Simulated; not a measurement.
# Trans-[CrCl2(acac)2]2- (C₁₀H₁₄Cl₂CrO₄ (-2)) (quintet): single points with varied inputs, part 2 of 2

Gaussian basis; the settings change from run to run. The steps go on from the part before.

**5. B3LYP5/cc-pVDZ**

This run has multiplicity 7, high accuracy.

in.yaml reads:

```yaml
crystal:
  periodic: [false, false, false]
  atoms:
    - {symbol: Cr, position_ang: [-0.000538, 0.000500, -0.008563]}
    - {symbol: Cl, position_ang: [0.000318, -0.004652, 2.379588]}
    - {symbol: Cl, position_ang: [-0.001662, 0.006154, -2.396934]}
    - {symbol: O, position_ang: [1.970588, -0.055556, -0.010869]}
    - {symbol: C, position_ang: [2.769469, 0.953331, -0.006056]}
    - {symbol: C, position_ang: [4.235758, 0.586831, -0.000693]}
    - {symbol: C, position_ang: [2.382486, 2.307913, -0.001504]}
    - {symbol: C, position_ang: [1.041041, 2.738469, 0.000017]}
    - {symbol: C, position_ang: [0.722469, 4.215936, 0.005501]}
    - {symbol: O, position_ang: [0.006817, 1.972714, -0.004682]}
    - {symbol: H, position_ang: [4.897345, 1.469526, -0.004303]}
    - {symbol: H, position_ang: [4.471004, -0.032812, 0.887544]}
    - {symbol: H, position_ang: [4.473373, -0.042599, -0.881134]}
    - {symbol: H, position_ang: [3.170262, 3.070651, 0.003058]}
    - {symbol: H, position_ang: [1.626298, 4.848302, 0.012751]}
    - {symbol: H, position_ang: [0.101935, 4.467979, 0.888301]}
    - {symbol: H, position_ang: [0.110073, 4.477419, -0.880376]}
    - {symbol: O, position_ang: [-1.971968, 0.055764, -0.008525]}
    - {symbol: C, position_ang: [-2.770149, -0.953659, -0.001516]}
    - {symbol: C, position_ang: [-4.236741, -0.588372, 0.008954]}
    - {symbol: C, position_ang: [-2.382381, -2.308097, -0.000109]}
    - {symbol: C, position_ang: [-1.040777, -2.737862, -0.005531]}
    - {symbol: C, position_ang: [-0.720848, -4.214990, -0.001594]}
    - {symbol: O, position_ang: [-0.007093, -1.971300, -0.013653]}
    - {symbol: H, position_ang: [-4.897495, -1.471690, 0.007842]}
    - {symbol: H, position_ang: [-4.469271, 0.031095, 0.898016]}
    - {symbol: H, position_ang: [-4.478366, 0.040742, -0.870660]}
    - {symbol: H, position_ang: [-3.169722, -3.071267, 0.007018]}
    - {symbol: H, position_ang: [-1.624033, -4.848292, 0.005199]}
    - {symbol: H, position_ang: [-0.099837, -4.467580, 0.880763]}
    - {symbol: H, position_ang: [-0.108354, -4.474584, -0.887899]}
basis:
  gaussian: {orbitals: cc-pVDZ}
total_charge: -2
magnetization: {spin_polarized: true, initial_magnetization: 6}
hamiltonian: {xc: {name: B3LYP5}}
accuracy: high
output: {forces: true}
```

Launch:

```
> dft run in.yaml --threads 2 --pin off --events-out ev --progress --plain --max-ram 22528MiB --backend cuda --devices 0, --max-vram 18GiB
```

The log of the run:

```text
Functional definition: B3LYP5
  name "B3LYP5"
  cite "Stephens, Devlin, Chabalowski & Frisch, J. Phys. Chem. 98, 11623 (1994) doi:10.1021/j100096a001"
  cite "Becke, Phys. Rev. A 38, 3098 (1988) doi:10.1103/PhysRevA.38.3098"
  cite "Lee, Yang & Parr, Phys. Rev. B 37, 785 (1988) doi:10.1103/PhysRevB.37.785"
  cite "Vosko, Wilk & Nusair, Can. J. Phys. 58, 1200 (1980) doi:10.1139/p80-159"
  parameter a0 = 0.2
  parameter ax = 0.72
  parameter ac = 0.81
  exchange = (1 - a0 - ax)*slater_x + ax*b88_x + a0*exact_x
  correlation = (1 - ac)*vwn5_c + ac*lyp_c
8671 factors; integrals over basis functions are off by at most 2.1e-7 eV
mean field evaluation 1: about -72227.7067 eV, gradient 5.4e1 eV
mean field evaluation 2: about -72141.3847 eV, gradient 1.6e2 eV
mean field evaluation 4: about -72241.1336 eV, gradient 9.9e0 eV
mean field evaluation 8: about -72242.3193 eV, gradient 1.7e0 eV
mean field evaluation 16: about -72242.3363 eV, gradient 1.5e-2 eV
mean field evaluation 32: about -72242.3363 eV, gradient 1.3e-5 eV
mean field evaluation 64: about -72242.2064 eV, gradient 1.1e0 eV
mean field evaluation 96: about -72242.3604 eV, gradient 3.0e-8 eV
mean field evaluation 128: about -72241.4692 eV, gradient 4.9e0 eV
mean field evaluation 160: about -72241.3658 eV, gradient 5.5e0 eV
mean field evaluation 192: about -72242.2640 eV, gradient 1.9e0 eV
mean field -72242.36037100 eV, -2654.8577760036 hartree, gradient 3.0e-8 eV, S^2 12.027482; 20 other end points of the search recorded, 0 dependent functions left out
the calculation of the forces begins
reference -72242.36044727 eV, -2654.8577788067 hartree; 86, 80 occupied and 259, 265 virtual orbitals, 8671 factors
Total energy: -72242.36044727 eV, -2654.8577788067 hartree
Atom 0 at    -0.000538     0.000500    -0.008563 Å, force    -0.002420     0.002301    -0.001836 eV/Å
Atom 1 at     0.000318    -0.004652     2.379588 Å, force     0.000717    -0.000875     0.354326 eV/Å
Atom 2 at    -0.001662     0.006154    -2.396934 Å, force    -0.000391     0.000659    -0.356419 eV/Å
Atom 3 at     1.970588    -0.055556    -0.010869 Å, force    -0.772379    -0.930968    -0.001972 eV/Å
Atom 4 at     2.769469     0.953331    -0.006056 Å, force     1.682673     0.788664     0.004205 eV/Å
Atom 5 at     4.235758     0.586831    -0.000693 Å, force    -0.166451    -0.002062    -0.003115 eV/Å
Atom 6 at     2.382486     2.307913    -0.001504 Å, force    -0.240778    -0.231073     0.002653 eV/Å
Atom 7 at     1.041041     2.738469     0.000017 Å, force     0.845791     1.657290     0.004407 eV/Å
Atom 8 at     0.722469     4.215936     0.005501 Å, force    -0.007942    -0.166587    -0.000529 eV/Å
Atom 9 at     0.006817     1.972714    -0.004682 Å, force    -0.957294    -0.745047    -0.003047 eV/Å
Atom 10 at     4.897345     1.469526    -0.004303 Å, force     0.052126     0.027776    -0.000093 eV/Å
Atom 11 at     4.471004    -0.032812     0.887544 Å, force     0.114108    -0.051830     0.071616 eV/Å
Atom 12 at     4.473373    -0.042599    -0.881134 Å, force     0.116705    -0.051077    -0.070146 eV/Å
Atom 13 at     3.170262     3.070651     0.003058 Å, force    -0.045651    -0.044230    -0.000502 eV/Å
Atom 14 at     1.626298     4.848302     0.012751 Å, force     0.029489     0.051410     0.000636 eV/Å
Atom 15 at     0.101935     4.467979     0.888301 Å, force    -0.047402     0.116914     0.070871 eV/Å
Atom 16 at     0.110073     4.477419    -0.880376 Å, force    -0.048165     0.116629    -0.070807 eV/Å
Atom 17 at    -1.971968     0.055764    -0.008525 Å, force     0.774654     0.932665    -0.008135 eV/Å
Atom 18 at    -2.770149    -0.953659    -0.001516 Å, force    -1.682752    -0.792757     0.009838 eV/Å
Atom 19 at    -4.236741    -0.588372     0.008954 Å, force     0.166634     0.002764    -0.001339 eV/Å
Atom 20 at    -2.382381    -2.308097    -0.000109 Å, force     0.238378     0.233202     0.000133 eV/Å
Atom 21 at    -1.040777    -2.737862    -0.005531 Å, force    -0.840560    -1.654721     0.008329 eV/Å
Atom 22 at    -0.720848    -4.214990    -0.001594 Å, force     0.007217     0.165981    -0.000218 eV/Å
Atom 23 at    -0.007093    -1.971300    -0.013653 Å, force     0.954366     0.740857    -0.009979 eV/Å
Atom 24 at    -4.897495    -1.471690     0.007842 Å, force    -0.052306    -0.027860     0.000154 eV/Å
Atom 25 at    -4.469271     0.031095     0.898016 Å, force    -0.114095     0.051771     0.071627 eV/Å
Atom 26 at    -4.478366     0.040742    -0.870660 Å, force    -0.115988     0.051058    -0.069858 eV/Å
Atom 27 at    -3.169722    -3.071267     0.007018 Å, force     0.045611     0.044299    -0.001070 eV/Å
Atom 28 at    -1.624033    -4.848292     0.005199 Å, force    -0.029434    -0.051216     0.000294 eV/Å
Atom 29 at    -0.099837    -4.467580     0.880763 Å, force     0.047935    -0.116856     0.070913 eV/Å
Atom 30 at    -0.108354    -4.474584    -0.887899 Å, force     0.047604    -0.117081    -0.070937 eV/Å
Dipole moment:     0.000899    -0.000357     0.007848 e Å
```

Wall time 71 s (1 × H100 (card shared with other runs) with 2 threads of AMD EPYC 7R13, shared host); peak host memory 2.9 GiB.

Largest force 1.861 eV/Å, ⟨S²⟩ 12.027.

**6. All runs side by side**

| level | charge | multiplicity | geometry | functions | energy (eV) | time |
| --- | --- | --- | --- | --- | --- | --- |
| revPBE0/def2-mTZVPP | -2 | 5 | relaxed | 443 | -72251.711 | 12 s |
| LC-wPBE/aug-cc-pVDZ | -1 | 2 | shaken | 561 | -72239.857 | 19 s |
| B3LYP5/STO-3G | -2 | 5 | relaxed | 120 | -71423.567 | 3.9 s |
| B3LYP5/cc-pVDZ | -2 | 7 | relaxed | 345 | -72242.360 | 71 s |

**7. Summary of results**

The summary covers parts 1 to 2.

```
                                         quantity                 value
                                             runs                     4
                                         quickest  B3LYP5/STO-3G, 3.9 s
                                          slowest  B3LYP5/cc-pVDZ, 71 s
spread of total energies, same state and geometry              828.1 eV
```

B3LYP5/cc-pVDZ took 18 times as long as B3LYP5/STO-3G. The jobs differ in tasks and options as well as level. Total energies at one charge and spin differ by 828 eV between levels, so only differences within one level mean anything. At the r2SCAN-D4/def2-SVP geometry and in the same state, runs without warnings or point charges leave forces up to 4.50 eV/Å (B3LYP5/STO-3G).
